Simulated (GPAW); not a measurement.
# HfMoC2 (P4/mmm) in GPAW: settings compared

Aim: see how the results for HfMoC2 move with the level of theory and the settings. Levels: PBEsol+D3(BJ), PBEsol+D3(BJ)+ATM, PBEsol+D4. Tasks: relaxation of cell and atoms.

Everything below comes from runs of GPAW 26.7.0. Logs are shortened: lines on timing, memory, paths and dates and some standing lists are left out, and cuts for length are marked. The log counts tension as positive stress, the text compression.

## 1. Starting point

Symmetry: P4/mmm, No. 123, tetragonal system. The conventional cell has a = 3.191 Å, b = 3.191 Å, c = 4.485 Å, α = 90.00°, β = 90.00°, γ = 90.00°. Hf (site symmetry 4/mmm) is surrounded by 6 C at 2.24 to 2.26 Å. Around Mo (site symmetry 4/mmm) lie 6 C at 2.24 to 2.26 Å. C (site symmetry 4/mmm) is surrounded by 2 Mo at 2.24 Å and 4 Hf at 2.26 Å. Around C (site symmetry 4/mmm) lie 2 Hf at 2.24 Å and 4 Mo at 2.26 Å.

The cell comes from a database or a generator and needn't be the stable form of this composition.

## 2. Relaxation of cell and atoms, PBEsol+D3(BJ)

The input, run.py:

```python
from ase import Atoms
from ase.calculators.mixing import SumCalculator
from ase.filters import FrechetCellFilter
from ase.io import write
from ase.optimize import BFGS
from dftd3.ase import DFTD3
from gpaw import GPAW, PW, setup_paths

setup_paths.insert(0, '.')

atoms = Atoms(['Hf', 'Mo', 'C', 'C'],
              cell=[[3.191423, 0.0, 0.0],
                    [0.0, 3.191423, 0.0],
                    [0.0, 0.0, 4.485164]],
              scaled_positions=[[0.0, 0.0, 0.0],
                                [0.5, 0.5, 0.5],
                                [0.5, 0.5, 0.0],
                                [0.0, 0.0, 0.5]],
              pbc=True)

calc = GPAW(mode=PW(800),
            xc='PBEsol',
            kpts={'size': (6, 6, 5), 'gamma': True},
            occupations={'name': 'fermi-dirac', 'width': 0.05},
            nbands=33,
            convergence={'density': 1e-05, 'forces': 0.0001},
            maxiter=150,
            txt='gpaw.txt')
atoms.calc = SumCalculator([calc, DFTD3(method='pbesol', damping='d3bj')])
opt = BFGS(FrechetCellFilter(atoms), trajectory='relax.traj', logfile='-')
done = opt.run(fmax=0.02, steps=60)
calc.write('gs.gpw')
write('result.traj', atoms)
print('Converged:', done)
print('Cell:', atoms.cell.cellpar().round(4))
print('Volume:', round(atoms.get_volume(), 4))
print(atoms.get_scaled_positions().round(5))
```

Potentials or basis: PAW data sets generated in the run's folder for this functional, pw.

Run with:

```sh
gpaw-setup -f PBEsol C Hf Mo
OMP_NUM_THREADS=1 python run.py
```

gpaw.txt:

```text
__  _  _
 | _ |_)|_||  |
 |__||  | ||/\| - 26.7.0

Input parameters:
  mode=PW(ecut=800.0),
  convergence={'density': 1e-05, 'forces': 0.0001},
  kpts=MonkhorstPack(size=(6, 6, 5), gamma=True),
  maxiter=150,
  nbands=33,
  occupations=Occupations(name='fermi-dirac', width=0.05),
  xc=XC(name='PBEsol')

Diagonalizing LCAO Hamiltonian
Converting LCAO to pw mode
   .-------.
  /|       |
 * |       |
 | |       |
 | |  Mo   |
 C |       |
 | .-------.
 |/   C   /
 Hf------*

Atoms  # Å, Bohr magnetons
|   | symbol |        x |        y |        z |    initial magnetic moments |
|---|--------|----------|----------|----------|-----------------------------|
| 0 |     Hf | 0.000000 | 0.000000 | 0.000000 | ( 0.0000,  0.0000,  0.0000) |
| 1 |     Mo | 1.595711 | 1.595711 | 2.242582 | ( 0.0000,  0.0000,  0.0000) |
| 2 |      C | 1.595711 | 1.595711 | 0.000000 | ( 0.0000,  0.0000,  0.0000) |
| 3 |      C | 0.000000 | 0.000000 | 2.242582 | ( 0.0000,  0.0000,  0.0000) |

Unit cell  # Å
| periodic |        x |        y |        z |  lengths |    angles |
|----------|----------|----------|----------|----------|-----------|
|      yes | 3.191423 | 0.000000 | 0.000000 | 3.191423 | 90.000000 |
|      yes | 0.000000 | 3.191423 | 0.000000 | 3.191423 | 90.000000 |
|      yes | 0.000000 | 0.000000 | 4.485164 | 4.485164 | 90.000000 |

Number of symmetries: 16
Symmetry operations  # r_c * U_cc + t_c -> r_c
|    | kind |            matrix            |
|----|------|------------------------------|
|  0 |  E   |  1, 0, 0,  0, 1, 0,  0, 0, 1 |
|  1 |  σ   |  1, 0, 0,  0, 1, 0,  0, 0,-1 |
|  2 |  σ   |  1, 0, 0,  0,-1, 0,  0, 0, 1 |
|  3 |  C2  |  1, 0, 0,  0,-1, 0,  0, 0,-1 |
|  4 |  σ   |  0, 1, 0,  1, 0, 0,  0, 0, 1 |
|  5 |  C2  |  0, 1, 0,  1, 0, 0,  0, 0,-1 |
|  6 |  C4  |  0, 1, 0, -1, 0, 0,  0, 0, 1 |
|  7 |  S4  |  0, 1, 0, -1, 0, 0,  0, 0,-1 |
|  8 |  C4  |  0,-1, 0,  1, 0, 0,  0, 0, 1 |
|  9 |  S4  |  0,-1, 0,  1, 0, 0,  0, 0,-1 |
| 10 |  σ   |  0,-1, 0, -1, 0, 0,  0, 0, 1 |
| 11 |  C2  |  0,-1, 0, -1, 0, 0,  0, 0,-1 |
| 12 |  σ   | -1, 0, 0,  0, 1, 0,  0, 0, 1 |
| 13 |  C2  | -1, 0, 0,  0, 1, 0,  0, 0,-1 |
[... 161 lines left out ...]
SCF iterations
|iter     | |      energy | eigst |  dens |force |
|---------|-|-------------|-------|-------|------|
|iter:   1| |  -48.480007 | +0.26 |       |      |
|iter:   2| |  -45.727019 | -1.73 | -0.77 |      |
|iter:   3| |  -41.394880 | -0.77 | -0.84 |      |
|iter:   4| |  -41.130634 | -2.09 | -1.40 |      |
|iter:   5| |  -41.113665 | -3.02 | -1.67 |      |
|iter:   6| |  -41.121401c| -3.27 | -1.96 |      |
|iter:   7| |  -41.121870c| -4.56 | -2.84 |      |
|iter:   8| |  -41.121058c| -4.84 | -2.85 |      |
|iter:   9| |  -41.121075c| -6.27 | -3.46 |      |
|iter:  10| |  -41.121060c| -7.50c| -4.14 |      |
|iter:  11| |  -41.121068c| -8.19c| -4.50 |      |
|iter:  12| |  -41.121067c| -9.43c| -5.53c|      |
|iter:  13| |  -41.121067c|-10.13c| -6.08c|-30.05c|

Converged in 13 steps
Energy contributions relative to reference atoms: (reference = -521883.010482)

Energy contributions:
  Kinetic:          11.185413
  Coulomb:         -17.828583
  Zero:             -0.634722
  External:          0.000000
  Xc:              -33.832389
  Entropy:          -0.021574
  Spinorbit:         0.000000
  ----------------------------
  Free energy:     -41.131854
  Extrapolated:    -41.121067
[... 23 lines left out ...]
|         24 |        17.192 |     0.000 |
|         25 |        19.854 |     0.000 |
|        ... |               |           |
|         32 |        38.685 |     0.000 |

No gap
No difference between direct/indirect transitions

Stress tensor  # eV/Ang^3
|        x |        y |        z |
|----------|----------|----------|
| 0.046410 | 0.000000 | 0.000000 |
| 0.000000 | 0.046410 | 0.000000 |
| 0.000000 | 0.000000 | 0.048290 |

Forces  # eV/Ang
|        x |       y |       z |
|----------|---------|---------|
|  0.00000 | 0.00000 | 0.00000 |  # Hf   0
|  0.00000 | 0.00000 | 0.00000 |  # Mo   1
| -0.00000 | 0.00000 | 0.00000 |  # C    2
|  0.00000 | 0.00000 | 0.00000 |  # C    3

Interpolating wave functions to new cell

       C    Mo

       Hf   C

Atoms  # Å, Bohr magnetons
|   | symbol |         x |         y |         z |    initial magnetic moments |
|---|--------|-----------|-----------|-----------|-----------------------------|
| 0 |     Hf | -0.000000 | -0.000000 |  0.000000 | ( 0.0000,  0.0000,  0.0000) |
| 1 |     Mo |  1.590434 |  1.590434 |  2.234986 | ( 0.0000,  0.0000,  0.0000) |
| 2 |      C |  1.590434 |  1.590434 | -0.000000 | ( 0.0000,  0.0000,  0.0000) |
| 3 |      C |  0.000000 | -0.000000 |  2.234986 | ( 0.0000,  0.0000,  0.0000) |

Unit cell  # Å
| periodic |         x |         y |         z |  lengths |    angles |
|----------|-----------|-----------|-----------|----------|-----------|
|      yes |  3.180867 | -0.000000 | -0.000000 | 3.180867 | 90.000000 |
|      yes | -0.000000 |  3.180867 | -0.000000 | 3.180867 | 90.000000 |
|      yes | -0.000000 | -0.000000 |  4.469971 | 4.469971 | 90.000000 |
[... 231 lines left out ...]
|         24 |        17.397 |     0.000 |
|         25 |        20.122 |     0.000 |
|        ... |               |           |
|         32 |        31.234 |     0.000 |

No gap
No difference between direct/indirect transitions

Stress tensor  # eV/Ang^3
|        x |        y |        z |
|----------|----------|----------|
| 0.029593 | 0.000000 | 0.000000 |
| 0.000000 | 0.029593 | 0.000000 |
| 0.000000 | 0.000000 | 0.030983 |

Forces  # eV/Ang
|        x |        y |       z |
|----------|----------|---------|
| -0.00000 | -0.00000 | 0.00000 |  # Hf   0
|  0.00000 |  0.00000 | 0.00000 |  # Mo   1
|  0.00000 |  0.00000 | 0.00000 |  # C    2
|  0.00000 |  0.00000 | 0.00000 |  # C    3

Interpolating wave functions to new cell

            Mo
       C
            C
       Hf

Atoms  # Å, Bohr magnetons
|   | symbol |         x |         y |         z |    initial magnetic moments |
|---|--------|-----------|-----------|-----------|-----------------------------|
| 0 |     Hf | -0.000000 | -0.000000 |  0.000000 | ( 0.0000,  0.0000,  0.0000) |
| 1 |     Mo |  1.570371 |  1.570371 |  2.206153 | ( 0.0000,  0.0000,  0.0000) |
| 2 |      C |  1.570371 |  1.570371 | -0.000000 | ( 0.0000,  0.0000,  0.0000) |
| 3 |      C |  0.000000 |  0.000000 |  2.206153 | ( 0.0000,  0.0000,  0.0000) |

Unit cell  # Å
| periodic |         x |         y |         z |  lengths |    angles |
|----------|-----------|-----------|-----------|----------|-----------|
|      yes |  3.140742 | -0.000000 | -0.000000 | 3.140742 | 90.000000 |
|      yes | -0.000000 |  3.140742 | -0.000000 | 3.140742 | 90.000000 |
|      yes |  0.000000 |  0.000000 |  4.412305 | 4.412305 | 90.000000 |
[... 233 lines left out ...]
|         24 |        18.198 |     0.000 |
|         25 |        21.164 |     0.000 |
|        ... |               |           |
|         32 |        32.366 |     0.000 |

No gap
No difference between direct/indirect transitions

Stress tensor  # eV/Ang^3
|         x |         y |         z |
|-----------|-----------|-----------|
| -0.041756 |  0.000000 |  0.000000 |
|  0.000000 | -0.041756 | -0.000000 |
|  0.000000 | -0.000000 | -0.042512 |

Forces  # eV/Ang
|        x |        y |       z |
|----------|----------|---------|
| -0.00000 |  0.00000 | 0.00000 |  # Hf   0
|  0.00000 |  0.00000 | 0.00000 |  # Mo   1
|  0.00000 | -0.00000 | 0.00000 |  # C    2
|  0.00000 | -0.00000 | 0.00000 |  # C    3

Interpolating wave functions to new cell

            Mo
       C
            C
       Hf

Atoms  # Å, Bohr magnetons
|   | symbol |         x |         y |         z |    initial magnetic moments |
|---|--------|-----------|-----------|-----------|-----------------------------|
| 0 |     Hf | -0.000000 | -0.000000 | -0.000000 | ( 0.0000,  0.0000,  0.0000) |
| 1 |     Mo |  1.571398 |  1.571398 |  2.207672 | ( 0.0000,  0.0000,  0.0000) |
| 2 |      C |  1.571398 |  1.571398 |  0.000000 | ( 0.0000,  0.0000,  0.0000) |
| 3 |      C |  0.000000 |  0.000000 |  2.207672 | ( 0.0000,  0.0000,  0.0000) |

Unit cell  # Å
| periodic |         x |         y |         z |  lengths |    angles |
|----------|-----------|-----------|-----------|----------|-----------|
|      yes |  3.142796 | -0.000000 | -0.000000 | 3.142796 | 90.000000 |
|      yes | -0.000000 |  3.142796 |  0.000000 | 3.142796 | 90.000000 |
|      yes |  0.000000 |  0.000000 |  4.415344 | 4.415344 | 90.000000 |
[... 230 lines left out ...]
|         24 |        18.155 |     0.000 |
|         25 |        21.109 |     0.000 |
|        ... |               |           |
|         32 |        32.306 |     0.000 |

No gap
No difference between direct/indirect transitions

Stress tensor  # eV/Ang^3
|         x |         y |         z |
|-----------|-----------|-----------|
| -0.037791 |  0.000000 |  0.000000 |
|  0.000000 | -0.037791 |  0.000000 |
|  0.000000 |  0.000000 | -0.038345 |

Forces  # eV/Ang
|        x |        y |       z |
|----------|----------|---------|
| -0.00000 |  0.00000 | 0.00000 |  # Hf   0
| -0.00000 | -0.00000 | 0.00000 |  # Mo   1
|  0.00000 |  0.00000 | 0.00000 |  # C    2
|  0.00000 |  0.00000 | 0.00000 |  # C    3

# Writing to gs.gpw (mode='')
```

Run time: 2.6 min. Hardware: 1 thread of Intel Xeon Platinum 8488C (Sapphire Rapids), shared host; peak memory 0.28 GiB.

What came out:

| Item | Value |
| --- | --- |
| Free energy | -42.7880 eV |
| Relaxed volume | 10.90 Å³/atom |
| Relaxed cell | a = 3.143 Å, b = 3.143 Å, c = 4.415 Å, α = 90.00°, β = 90.00°, γ = 90.00° |
| Space group after relaxing (to 0.05 Å) | P4/mmm (No. 123) |
| Energy gained by relaxing | 21.3 meV/atom |
| Ionic steps | 4 |
| Pressure after relaxing | 0.0 GPa |
| Band gap on the k mesh | none (metal or under the smearing width) |
| Dispersion energy per atom | -0.412 eV |

Step by step:
```
step  energy change (eV)  largest force (eV/Å)  pressure (GPa)  volume (Å³)
   1              0.0000                0.0000          -13.12        45.68
   2             -0.0329                0.0000          -10.51        45.23
   3             -0.0848                0.0000            0.60        43.52
   4             -0.0851                0.0000           -0.02        43.61
```

Final structure:
```
Hf Mo C
1.0
     3.14280    0.00000    0.00000
     0.00000    3.14280    0.00000
     0.00000    0.00000    4.41534
Hf Mo C
1 1 2
Direct
  0.00000 0.00000 0.00000
  0.50000 0.50000 0.50000
  0.50000 0.50000 0.00000
  0.00000 0.00000 0.50000
```

Caveat: the real-space grid changes only in steps as the cell moves; pairwise dispersion overbinds metals, which lowers pressure and volume. Spin-orbit coupling is left out, which matters for the levels of Hf.

## 3. Relaxation of cell and atoms, PBEsol+D3(BJ)+ATM

Changes to run.py since step 2:

```diff
@@ -28,3 +28,3 @@
             txt='gpaw.txt')
-atoms.calc = SumCalculator([calc, DFTD3(method='pbesol', damping='d3bj')])
+atoms.calc = SumCalculator([calc, DFTD3(damping='d3bj', params_tweaks=dict(method='pbesol', atm=True))])
 opt = BFGS(FrechetCellFilter(atoms), trajectory='relax.traj', logfile='-')
```

Potentials or basis: PAW data sets generated in the run's folder for this functional, pw.

Run with:

```sh
gpaw-setup -f PBEsol C Hf Mo
OMP_NUM_THREADS=1 python run.py
```

gpaw.txt:

```text
__  _  _
 | _ |_)|_||  |
 |__||  | ||/\| - 26.7.0

Input parameters:
  mode=PW(ecut=800.0),
  convergence={'density': 1e-05, 'forces': 0.0001},
  kpts=MonkhorstPack(size=(6, 6, 5), gamma=True),
  maxiter=150,
  nbands=33,
  occupations=Occupations(name='fermi-dirac', width=0.05),
  xc=XC(name='PBEsol')

Diagonalizing LCAO Hamiltonian
Converting LCAO to pw mode
   .-------.
  /|       |
 * |       |
 | |       |
 | |  Mo   |
 C |       |
 | .-------.
 |/   C   /
 Hf------*

Atoms  # Å, Bohr magnetons
|   | symbol |        x |        y |        z |    initial magnetic moments |
|---|--------|----------|----------|----------|-----------------------------|
| 0 |     Hf | 0.000000 | 0.000000 | 0.000000 | ( 0.0000,  0.0000,  0.0000) |
| 1 |     Mo | 1.595711 | 1.595711 | 2.242582 | ( 0.0000,  0.0000,  0.0000) |
[... 812 lines left out ...]
| -0.00000 | 0.00000 | 0.00000 |  # Hf   0
|  0.00000 | 0.00000 | 0.00000 |  # Mo   1
|  0.00000 | 0.00000 | 0.00000 |  # C    2
|  0.00000 | 0.00000 | 0.00000 |  # C    3

Interpolating wave functions to new cell

       C    Mo

       Hf   C

Atoms  # Å, Bohr magnetons
|   | symbol |         x |         y |         z |    initial magnetic moments |
|---|--------|-----------|-----------|-----------|-----------------------------|
| 0 |     Hf | -0.000000 | -0.000000 | -0.000000 | ( 0.0000,  0.0000,  0.0000) |
| 1 |     Mo |  1.573429 |  1.573429 |  2.210523 | ( 0.0000,  0.0000,  0.0000) |
| 2 |      C |  1.573429 |  1.573429 | -0.000000 | ( 0.0000,  0.0000,  0.0000) |
| 3 |      C |  0.000000 | -0.000000 |  2.210523 | ( 0.0000,  0.0000,  0.0000) |

Unit cell  # Å
| periodic |         x |         y |         z |  lengths |    angles |
|----------|-----------|-----------|-----------|----------|-----------|
|      yes |  3.146858 |  0.000000 | -0.000000 | 3.146858 | 90.000000 |
|      yes | -0.000000 |  3.146858 | -0.000000 | 3.146858 | 90.000000 |
|      yes | -0.000000 | -0.000000 |  4.421046 | 4.421046 | 90.000000 |
[... 235 lines left out ...]
No gap
No difference between direct/indirect transitions

Stress tensor  # eV/Ang^3
|         x |         y |         z |
|-----------|-----------|-----------|
| -0.030093 |  0.000000 |  0.000000 |
|  0.000000 | -0.030093 | -0.000000 |
|  0.000000 | -0.000000 | -0.030527 |

Forces  # eV/Ang
|        x |       y |       z |
|----------|---------|---------|
|  0.00000 | 0.00000 | 0.00000 |  # Hf   0
|  0.00000 | 0.00000 | 0.00000 |  # Mo   1
| -0.00000 | 0.00000 | 0.00000 |  # C    2
|  0.00000 | 0.00000 | 0.00000 |  # C    3

# Writing to gs.gpw (mode='')
```

stdout:

```text
Step          Energy          fmax
BFGS:    0      -42.542696        0.874372
BFGS:    1      -42.570418        0.691628
BFGS:    2      -42.613629        0.037655
BFGS:    3      -42.613818        0.002425
Converged: True
Cell: [ 3.1469  3.1469  4.421  90.     90.     90.    ]
Volume: 43.7804
[[0.  0.  0. ]
 [0.5 0.5 0.5]
 [0.5 0.5 0. ]
 [0.  0.  0.5]]
```

Run time: 2.8 min. Hardware: 1 thread of Intel Xeon Platinum 8488C (Sapphire Rapids), shared host; peak memory 0.28 GiB.

Results:

| Item | Value |
| --- | --- |
| Free energy | -42.6251 eV |
| Relaxed volume | 10.95 Å³/atom |
| Relaxed cell | a = 3.147 Å, b = 3.147 Å, c = 4.421 Å, α = 90.00°, β = 90.00°, γ = 90.00° |
| Space group after relaxing (to 0.05 Å) | P4/mmm (No. 123) |
| Energy gained by relaxing | 17.8 meV/atom |
| Ionic steps | 4 |
| Pressure after relaxing | 0.0 GPa |
| Band gap on the k mesh | none (metal or under the smearing width) |
| Dispersion energy per atom | -0.369 eV |

Step by step:
```tsv
step	energy change (eV)	largest force (eV/Å)	pressure (GPa)	volume (Å³)
1	0.0000	0.0000	-12.06	45.68
2	-0.0277	0.0000	-9.63	45.26
3	-0.0709	0.0000	0.50	43.71
4	-0.0711	0.0000	-0.02	43.78
```

Final structure:
```
CELL_PARAMETERS angstrom
3.14686 0.00000 0.00000
0.00000 3.14686 0.00000
0.00000 0.00000 4.42105
ATOMIC_POSITIONS crystal
Hf 0.00000 0.00000 0.00000
Mo 0.50000 0.50000 0.50000
C 0.50000 0.50000 0.00000
C 0.00000 0.00000 0.50000
```

Caveat: the real-space grid changes only in steps as the cell moves; pairwise dispersion overbinds metals, which lowers pressure and volume.

[end of part 1 of 2]
